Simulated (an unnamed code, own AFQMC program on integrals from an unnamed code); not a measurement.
# CH₃Ge (doublet): quantum Monte Carlo beside coupled cluster at distance Ge1–C2 = 3.569 Å, cc-pVDZ

Aim: compute CH₃Ge (doublet) with auxiliary-field quantum Monte Carlo on the same integrals as coupled cluster, and set the energies side by side.

Program: unnamed code, Gaussian basis, and an in-house AFQMC program on its integrals; all values are calculated. Level of theory: cc-pVDZ, frozen cores. These are calculated values, not measurements.

Plan: PBE (unrestricted); r2SCAN (unrestricted); PBE0 (unrestricted); B3LYP (unrestricted); wB97M-V (unrestricted); B2PLYP (unrestricted); CCSD(T) on UHF; Phaseless AFQMC, CISD trial on UHF; Phaseless AFQMC, single-determinant trial on UHF; CCSD(T) on ROHF; Phaseless AFQMC, CISD trial on ROHF; Phaseless AFQMC, single-determinant trial on ROHF.

## Step 1: The geometry

The geometry derives from a PBE0/def2-TZVP stationary point (not a proven minimum). One bond is set to the value named and the two fragments are kept rigid. No spin-orbit coupling is included. The filled d shell of Ge may be among the frozen orbitals whatever the setting's name suggests; the logs give the count.

5 atoms, charge 0, spin multiplicity 2.

Atoms are counted from 1 here; the program's logs count them from 0.

Bond lengths: Ge1–H3 1.585 Å, C2–H4 1.090 Å, C2–H5 1.087 Å. Angles: H4–C2–H5 113.6°.

## Step 2: PBE (unrestricted)

in.yaml reads:

```yaml
crystal:
  periodic: [false, false, false]
  atoms:
    - {symbol: Ge, position_ang: [-0.019534, 0.045683, 0.579352]}
    - {symbol: C, position_ang: [0.096443, -0.133584, -2.983256]}
    - {symbol: H, position_ang: [0.342056, -1.459055, 0.921358]}
    - {symbol: H, position_ang: [-0.354917, -0.974779, -3.509161]}
    - {symbol: H, position_ang: [0.271420, 0.733335, -3.616082]}
basis:
  gaussian: {orbitals: cc-pVDZ}
magnetization: {spin_polarized: true, initial_magnetization: 1}
hamiltonian: {xc: {name: PBE}}
output: {orbitals: {seedname: orbitals}}
```

The run is started by

```
$ dft run in.yaml --threads 1 --pin off --events-out ev --progress --plain --max-ram 1382MiB
```

Standard output:

```text
Functional definition: PBE
  name "PBE"
  cite "Perdew, Burke & Ernzerhof, Phys. Rev. Lett. 77, 3865 (1996) doi:10.1103/PhysRevLett.77.3865"
  parent pbe
  parameter kappa = 0.804
  parameter beta = 0.06672455060314922
  exchange = pbe_x(kappa = kappa, mu = beta*pi^2/3)
  correlation = pbe_c(beta = beta)
729 factors; their error is unknown
mean field evaluation 1: about -57575.1770 eV, gradient 3.7e1 eV
mean field evaluation 2: about -57432.2005 eV, gradient 7.4e1 eV
mean field evaluation 4: about -57577.2157 eV, gradient 3.0e1 eV
mean field evaluation 8: about -57586.7312 eV, gradient 1.2e0 eV
mean field evaluation 16: about -57586.8351 eV, gradient 9.0e-1 eV
mean field evaluation 32: about -57586.8603 eV, gradient 4.0e-6 eV
mean field evaluation 64: about -57586.8603 eV, gradient 4.6e-3 eV
mean field evaluation 96: about -57586.8244 eV, gradient 1.3e0 eV
mean field evaluation 128: about -57586.7971 eV, gradient 6.3e-1 eV
mean field -57586.86033062 eV, -2116.2780833745 hartree, gradient 4.0e-6 eV, S^2 1.266141; 10 other end points of the search recorded, 0 dependent functions left out
reference -57586.86036353 eV, -2116.2780845837 hartree; 21, 20 occupied and 35, 36 virtual orbitals, 729 factors
Total energy: -57586.86036353 eV, -2116.2780845837 hartree
```

It took 11 s on 1 thread of Intel Xeon Platinum 8259CL at 2.50GHz (Skylake/Cascade Lake), shared host.

From the report: ⟨S²⟩ of the determinant 1.266 (pure doublet: 0.75). The determinant is far from a pure spin state, so its energy mixes those of several spin states (harmless only where they are near-degenerate, as at dissociation).

## Step 3: r2SCAN (unrestricted)

Edit in.yaml of step 2 so:

```diff
@@ -11,3 +11,2 @@
 magnetization: {spin_polarized: true, initial_magnetization: 1}
-hamiltonian: {xc: {name: PBE}}
-output: {orbitals: {seedname: orbitals}}
+hamiltonian: {xc: {name: r2SCAN}}
```

Launched as before.

Standard output, cut to the lines that bear on the results:

```text
Functional definition: r2SCAN
  name "r2SCAN"
  cite "Furness, Kaplan, Ning, Perdew & Sun, J. Phys. Chem. Lett. 11, 8208 (2020) doi:10.1021/acs.jpclett.0c02405"
  cite "Furness, Kaplan, Ning, Perdew & Sun, J. Phys. Chem. Lett. 11, 9248 (2020) doi:10.1021/acs.jpclett.0c03077"
  parent r2scan
[...]
729 factors; their error is unknown
[...]
mean field -57596.09858746 eV, -2116.6175830515 hartree, gradient 6.1e-6 eV, S^2 1.508701; 9 other end points of the search recorded, 0 dependent functions left out
reference -57596.09859834 eV, -2116.6175834513 hartree; 21, 20 occupied and 35, 36 virtual orbitals, 729 factors
Total energy: -57596.09859834 eV, -2116.6175834513 hartree
```

Run time: 27 s. Hardware: 1 thread of Intel Xeon Platinum 8259CL at 2.50GHz (Skylake/Cascade Lake), shared host.

From the report: ⟨S²⟩ of the determinant 1.509 (pure doublet: 0.75). The determinant is far from a pure spin state, so its energy mixes those of several spin states (harmless only where they are near-degenerate, as at dissociation).

## Step 4: PBE0 (unrestricted)

Edit in.yaml of step 3 so:

```diff
@@ -11,2 +11,3 @@
 magnetization: {spin_polarized: true, initial_magnetization: 1}
-hamiltonian: {xc: {name: r2SCAN}}
+hamiltonian: {xc: {name: PBE0}}
+output: {orbitals: {seedname: orbitals}}
```

Launched as before.

Standard output, cut to the lines that bear on the results:

```text
Functional definition: PBE0
  name "PBE0"
  cite "Adamo & Barone, J. Chem. Phys. 110, 6158 (1999) doi:10.1063/1.478522"
  cite "Perdew, Burke & Ernzerhof, Phys. Rev. Lett. 77, 3865 (1996) doi:10.1103/PhysRevLett.77.3865"
  parent pbe
[...]
593 factors; integrals over basis functions are off by at most 1.0e-3 eV
[...]
mean field -57588.51502301 eV, -2116.3388921982 hartree, gradient 2.3e-6 eV, S^2 1.520699; 8 other end points of the search recorded, 0 dependent functions left out
reference -57588.51504861 eV, -2116.3388931390 hartree; 21, 20 occupied and 35, 36 virtual orbitals, 593 factors
Total energy: -57588.51504861 eV, -2116.3388931390 hartree
```

Run time: 20 s. Hardware: 1 thread of Intel Xeon Platinum 8259CL at 2.50GHz (Skylake/Cascade Lake), shared host.

From the report: ⟨S²⟩ of the determinant 1.521 (pure doublet: 0.75). The determinant is far from a pure spin state, so its energy mixes those of several spin states (harmless only where they are near-degenerate, as at dissociation).

## Step 5: B3LYP (unrestricted)

Edit in.yaml of step 4 so:

```diff
@@ -11,3 +11,2 @@
 magnetization: {spin_polarized: true, initial_magnetization: 1}
-hamiltonian: {xc: {name: PBE0}}
-output: {orbitals: {seedname: orbitals}}
+hamiltonian: {xc: {name: B3LYP}}
```

Same command.

Standard output, cut to the lines that bear on the results:

```text
Functional definition: B3LYP
  name "B3LYP"
  cite "Stephens, Devlin, Chabalowski & Frisch, J. Phys. Chem. 98, 11623 (1994) doi:10.1021/j100096a001"
  cite "Becke, Phys. Rev. A 38, 3098 (1988) doi:10.1103/PhysRevA.38.3098"
  cite "Lee, Yang & Parr, Phys. Rev. B 37, 785 (1988) doi:10.1103/PhysRevB.37.785"
  cite "Vosko, Wilk & Nusair, Can. J. Phys. 58, 1200 (1980) doi:10.1139/p80-159"
[...]
593 factors; integrals over basis functions are off by at most 1.0e-3 eV
[...]
mean field -57598.55243899 eV, -2116.7077604319 hartree, gradient 4.2e-6 eV, S^2 1.433710; 14 other end points of the search recorded, 0 dependent functions left out
reference -57598.55266443 eV, -2116.7077687164 hartree; 21, 20 occupied and 35, 36 virtual orbitals, 593 factors
Total energy: -57598.55266443 eV, -2116.7077687164 hartree
```

Wall time 21 s (1 thread of Intel Xeon Platinum 8259CL at 2.50GHz (Skylake/Cascade Lake), shared host).

From the report: ⟨S²⟩ of the determinant 1.434 (pure doublet: 0.75). The determinant is far from a pure spin state, so its energy mixes those of several spin states (harmless only where they are near-degenerate, as at dissociation).

## Step 6: wB97M-V (unrestricted)

Edit in.yaml of step 5 so:

```diff
@@ -11,2 +11,3 @@
 magnetization: {spin_polarized: true, initial_magnetization: 1}
-hamiltonian: {xc: {name: B3LYP}}
+hamiltonian: {xc: {name: wB97M-V}}
+output: {orbitals: {seedname: orbitals}}
```

Launched as before.

Standard output, cut to the lines that bear on the results:

```text
Functional definition: wB97M-V
  name "wB97M-V"
  cite "Mardirossian & Head-Gordon, J. Chem. Phys. 144, 214110 (2016) doi:10.1063/1.4952647"
  cite "Becke, J. Chem. Phys. 107, 8554 (1997) doi:10.1063/1.475007"
  cite "Vydrov & Van Voorhis, J. Chem. Phys. 133, 244103 (2010) doi:10.1063/1.3521275"
  # Of w^i u^j: cxij and so on, Table III.
[...]
  gx(w, u) = 1 - cx + cx01*u + cx10*w
  gss(w, u) = css00 + css04*u^4 + css10*w + css20*w^2 + css43*w^4*u^3
  gos(w, u) = cos00 + cos10*w + (cos20 + cos21*u)*w^2 + (cos60 + cos61*u)*w^6
[...]
      + integral(e_c_pw_mod_opposite_spin*gos(b97_w_opposite, b97_u_opposite)) + vv10(b, c)
593 factors; integrals over basis functions are off by at most 1.0e-3 eV
181 factors; integrals over basis functions are off by at most 9.6e-6 eV
[...]
mean field -57593.02287109 eV, -2116.5045525596 hartree, gradient 4.8e-6 eV, S^2 1.572562; 6 other end points of the search recorded, 0 dependent functions left out
reference -57593.02290803 eV, -2116.5045539169 hartree; 21, 20 occupied and 35, 36 virtual orbitals, 593 factors
Total energy: -57593.02290803 eV, -2116.5045539169 hartree
```

It took 73 s on 1 thread of Intel Xeon Platinum 8259CL at 2.50GHz (Skylake/Cascade Lake), shared host; peak memory 0.25 GiB.

From the report: ⟨S²⟩ of the determinant 1.573 (pure doublet: 0.75). The determinant is far from a pure spin state, so its energy mixes those of several spin states (harmless only where they are near-degenerate, as at dissociation).

## Step 7: B2PLYP (unrestricted)

Edit in.yaml of step 6 so:

```diff
@@ -11,3 +11,3 @@
 magnetization: {spin_polarized: true, initial_magnetization: 1}
-hamiltonian: {xc: {name: wB97M-V}}
-output: {orbitals: {seedname: orbitals}}
+hamiltonian: {xc: {name: B2PLYP}}
+correlation: {electrons: outside_noble_gas}
```

The command is unchanged.

Standard output, cut to the lines that bear on the results:

```text
Functional definition: B2PLYP
  name "B2PLYP"
  cite "Grimme, J. Chem. Phys. 124, 034108 (2006) doi:10.1063/1.2148954"
  cite "Becke, Phys. Rev. A 38, 3098 (1988) doi:10.1103/PhysRevA.38.3098"
  cite "Lee, Yang & Parr, Phys. Rev. B 37, 785 (1988) doi:10.1103/PhysRevB.37.785"
[...]
593 factors; integrals over basis functions are off by at most 1.0e-3 eV
[...]
mean field -57582.91472674 eV, -2116.1330851062 hartree, gradient 2.8e-6 eV, S^2 1.615107; 9 other end points of the search recorded, 0 dependent functions left out
15 core orbitals not correlated: weight in the atoms' cores, before any rotation towards them, 0.999 or more for the frozen orbitals, at most 0.000 for the correlated occupied ones
reference -57582.91487197 eV, -2116.1330904435 hartree; 6, 5 occupied and 35, 36 virtual orbitals, 593 factors
second order -5.41477325 eV of doubles, -0.00000000 eV of singles
Total energy: -57584.37686075 eV, -2116.1868175401 hartree
```

Wall time 24 s (1 thread of Intel Xeon Platinum 8259CL at 2.50GHz (Skylake/Cascade Lake), shared host).

From the report: ⟨S²⟩ of the determinant 1.615 (pure doublet: 0.75). The determinant is far from a pure spin state, so its energy mixes those of several spin states (harmless only where they are near-degenerate, as at dissociation).

## Step 8: CCSD(T) on UHF

Edit in.yaml of step 7 so:

```diff
@@ -11,3 +11,2 @@
 magnetization: {spin_polarized: true, initial_magnetization: 1}
-hamiltonian: {xc: {name: B2PLYP}}
-correlation: {electrons: outside_noble_gas}
+correlation: {method: ccsd_t, electrons: outside_noble_gas, hamiltonian_folder: ham}
```

Launched as before.

Standard output, cut to the lines that bear on the results:

```text
Functional definition: HF
  name "HF"
  cite "Fock, Z. Phys. 61, 126 (1930) doi:10.1007/BF01340294"
  parent pbe
[...]
593 factors; integrals over basis functions are off by at most 1.0e-3 eV
[...]
mean field -57546.24973754 eV, -2114.7856716055 hartree, gradient 1.6e-6 eV, S^2 1.711207; 28 other end points of the search recorded, 0 dependent functions left out
determinant -57546.24973754 eV, -2114.7856716055 hartree, with singles and doubles -57551.65907799 eV, -2114.9844612007 hartree
determinant -57546.22079740 eV, -2114.7846080750 hartree, with singles and doubles -57551.56469206 eV, -2114.9809925815 hartree
determinant -57545.81902712 eV, -2114.7698432896 hartree, with singles and doubles -57551.37097597 eV, -2114.9738736466 hartree
determinant -57545.81684254 eV, -2114.7697630077 hartree, with singles and doubles -57551.36864879 eV, -2114.9737881242 hartree
[...]
determinant -57545.64909716 eV, -2114.7635984787 hartree, with singles and doubles -57551.28781491 eV, -2114.9708175341 hartree
determinant -57545.55176557 eV, -2114.7600216089 hartree, with singles and doubles -57551.17229411 eV, -2114.9665722227 hartree
determinant -57545.26943722 eV, -2114.7496462333 hartree, with singles and doubles -57551.23563669 eV, -2114.9689000198 hartree
determinant -57544.07885035 eV, -2114.7058929729 hartree, with singles and doubles -57551.24537426 eV, -2114.9692578690 hartree
15 core orbitals not correlated: weight in the atoms' cores, before any rotation towards them, 1.000 or more for the frozen orbitals, at most 0.000 for the correlated occupied ones
reference -57546.24973754 eV, -2114.7856716055 hartree; 6, 5 occupied and 35, 36 virtual orbitals, 593 factors
second order -4.25220884 eV of doubles, -0.00000000 eV of singles
cycle   1  -5.42052747 eV  change    1.2e-6 eV  update   5.5e-6
perturbative correction -0.10912566 eV, -0.0040102941 hartree
Total energy: -57551.77939067 eV, -2114.9888826098 hartree
```

Run time: 1.7 min. Hardware: 1 thread of Intel Xeon Platinum 8259CL at 2.50GHz (Skylake/Cascade Lake), shared host.

From the report: ⟨S²⟩ of the determinant 1.711 (pure doublet: 0.75); correlation -5.5297 eV; T1 0.026; largest double amplitude 0.08. The determinant is far from a pure spin state, so its energy mixes those of several spin states (harmless only where they are near-degenerate, as at dissociation).

This run also writes the integrals to the folder ham.

## Step 9: Phaseless AFQMC, CISD trial on UHF

It reads the integrals that the CCSD(T) run on this determinant wrote.

The run is started by

```
$ afqmc ham --method phaseless --trial cisd --walkers 60 --populations 1 --least-time 40 --time-step 0.005 --steps-per-block 50 --equilibration-blocks 40 --max-blocks 300 --target-error 0.0008 --factor-cut 1e-05 --start spin_pure --seed 7905 --release-times 0.24,0.51,0.99,1.62,2.4 --release-step 0.03 --release-every 4 --taylor-order 6
```

Standard output:

```text
orbitals 41  electrons 6 5  factors 307 of 593
reference energy -2114.78567161 Eh
CCSD correlation -0.19920048 Eh in 30 cycles, weight of the determinant in the CISD state 0.8688
energy of the start -2114.963268 Eh
 block  time / (1/Eh)  mean weight  energy / Eh
     1     0.250  1.0024  -2114.971171
     2     0.500  0.9988  -2114.978440
     3     0.750  1.0003  -2114.983028
     4     1.000  1.0005  -2114.986013
     5     1.250  1.0011  -2114.987036
     6     1.500  1.0011  -2114.991077
     7     1.750  1.0012  -2114.990935
     8     2.000  0.9997  -2114.992815
     9     2.250  0.9996  -2114.989940
    10     2.500  0.9991  -2114.986425
    11     2.750  0.9989  -2114.987375
    16     4.000  0.9989  -2114.988635
    21     5.250  1.0005  -2114.993534
    26     6.500  1.0029  -2114.989864
    31     7.750  1.0012  -2114.992791
    36     9.000  1.0009  -2114.997640
    41    10.250  1.0009  -2114.992502
    46    11.500  0.9978  -2114.992747
    51    12.750  1.0024  -2114.997918
    56    14.000  1.0026  -2114.997469
    61    15.250  1.0005  -2114.991631
    66    16.500  1.0014  -2114.993707
    71    17.750  1.0003  -2114.991038
    76    19.000  1.0023  -2114.998498
    81    20.250  0.9999  -2114.986773
    86    21.500  1.0001  -2114.992747
    91    22.750  0.9986  -2114.989193
    96    24.000  0.9987  -2114.992690
   101    25.250  1.0011  -2115.004636
   106    26.500  0.9985  -2114.990668
   111    27.750  1.0012  -2114.995710
   116    29.000  0.9997  -2114.999794
   121    30.250  1.0000  -2114.994358
   126    31.500  0.9995  -2114.994128
   131    32.750  1.0002  -2114.991876
   136    34.000  1.0011  -2114.991568
   141    35.250  0.9983  -2114.988754
   146    36.500  1.0014  -2115.001435
   151    37.750  0.9993  -2114.994006
   156    39.000  0.9991  -2114.996844
   161    40.250  0.9996  -2114.993515
   166    41.500  1.0007  -2114.991172
   171    42.750  1.0014  -2115.000989
   176    44.000  0.9977  -2114.988686
   181    45.250  1.0031  -2114.996232
   186    46.500  1.0011  -2114.997071
   191    47.750  1.0005  -2114.987215
   196    49.000  1.0005  -2114.996504
blocks merged  error / Eh  count
     1  0.000422  160
     2  0.000509  80
     4  0.000646  40
     8  0.000625  20
    16  0.000657  10
released: time / (1/Eh)  energy / Eh  error  mean overlap
  0.24  -2114.993997  0.000684  1.0135
  0.51  -2114.994529  0.000682  1.0082
  0.99  -2114.994560  0.000836  1.0141
  1.62  -2114.994632  0.000793  1.0217
  2.40  -2114.994482  0.000966  0.9987
energy -2114.995021 +/- 0.000646 Eh
```

Energy -57551.9464 ± 0.0176 eV. Caveats: constraint bias not in the error.

## Step 10: Phaseless AFQMC, single-determinant trial on UHF

It reads the integrals that the CCSD(T) run on this determinant wrote.

The run is started by

```
$ afqmc ham --method phaseless --trial hf --walkers 120 --populations 1 --least-time 40 --time-step 0.005 --steps-per-block 20 --equilibration-blocks 160 --max-blocks 600 --target-error 0.0024000000000000002 --factor-cut 1e-05 --start spin_pure --seed 5518 --taylor-order 6
```

Standard output:

```text
orbitals 41  electrons 6 5  factors 307 of 593
reference energy -2114.78567161 Eh
CCSD correlation -0.19920048 Eh in 30 cycles, weight of the determinant in the CISD state 0.8688
energy of the start -2114.791516 Eh
 block  time / (1/Eh)  mean weight  energy / Eh
     1     0.100  1.0013  -2114.830599
     2     0.200  1.0010  -2114.859390
     3     0.300  1.0016  -2114.883533
     4     0.400  1.0004  -2114.905977
     5     0.500  0.9998  -2114.921448
     6     0.600  1.0014  -2114.936543
     7     0.700  0.9994  -2114.950625
     8     0.800  1.0017  -2114.962056
     9     0.900  1.0005  -2114.966263
    10     1.000  0.9996  -2114.972124
    15     1.500  1.0004  -2114.986770
    29     2.900  0.9989  -2115.005786
    43     4.300  1.0000  -2114.987340
    57     5.700  0.9997  -2114.990727
    71     7.100  0.9994  -2114.991384
    85     8.500  0.9990  -2114.992230
    99     9.900  1.0001  -2114.990441
   113    11.300  0.9984  -2114.985300
   127    12.700  1.0004  -2114.985100
   141    14.100  0.9994  -2115.001624
   155    15.500  1.0002  -2114.984134
   169    16.900  1.0011  -2115.019029
   183    18.300  1.0016  -2115.015699
   197    19.700  1.0007  -2115.011115
   211    21.100  0.9966  -2114.987046
   225    22.500  1.0014  -2115.021294
   239    23.900  1.0014  -2114.978569
   253    25.300  1.0009  -2114.999655
   267    26.700  1.0007  -2115.002438
   281    28.100  1.0002  -2115.004350
   295    29.500  1.0010  -2114.992483
   309    30.900  1.0004  -2114.994178
   323    32.300  0.9996  -2115.015651
   337    33.700  0.9988  -2114.983140
   351    35.100  1.0007  -2114.965529
   365    36.500  1.0000  -2115.002571
   379    37.900  1.0014  -2115.003798
   393    39.300  1.0000  -2115.005035
   407    40.700  1.0005  -2114.983541
   421    42.100  0.9987  -2115.013277
   435    43.500  1.0003  -2114.997330
   449    44.900  1.0015  -2114.976655
   463    46.300  1.0002  -2115.013604
   477    47.700  0.9985  -2114.984794
   491    49.100  0.9994  -2114.999991
   505    50.500  0.9984  -2115.013011
   519    51.900  1.0012  -2115.001042
   533    53.300  0.9989  -2115.009572
   547    54.700  0.9986  -2114.991404
blocks merged  error / Eh  count
     1  0.000722  400
     2  0.000974  200
     4  0.001274  100
     8  0.001518  50
    16  0.001511  25
    32  0.001817  12
energy -2114.997791 +/- 0.001518 Eh
```

Energy -57552.0218 ± 0.0413 eV. Caveats: constraint bias not in the error.

(Continued in part 2 of 2.)
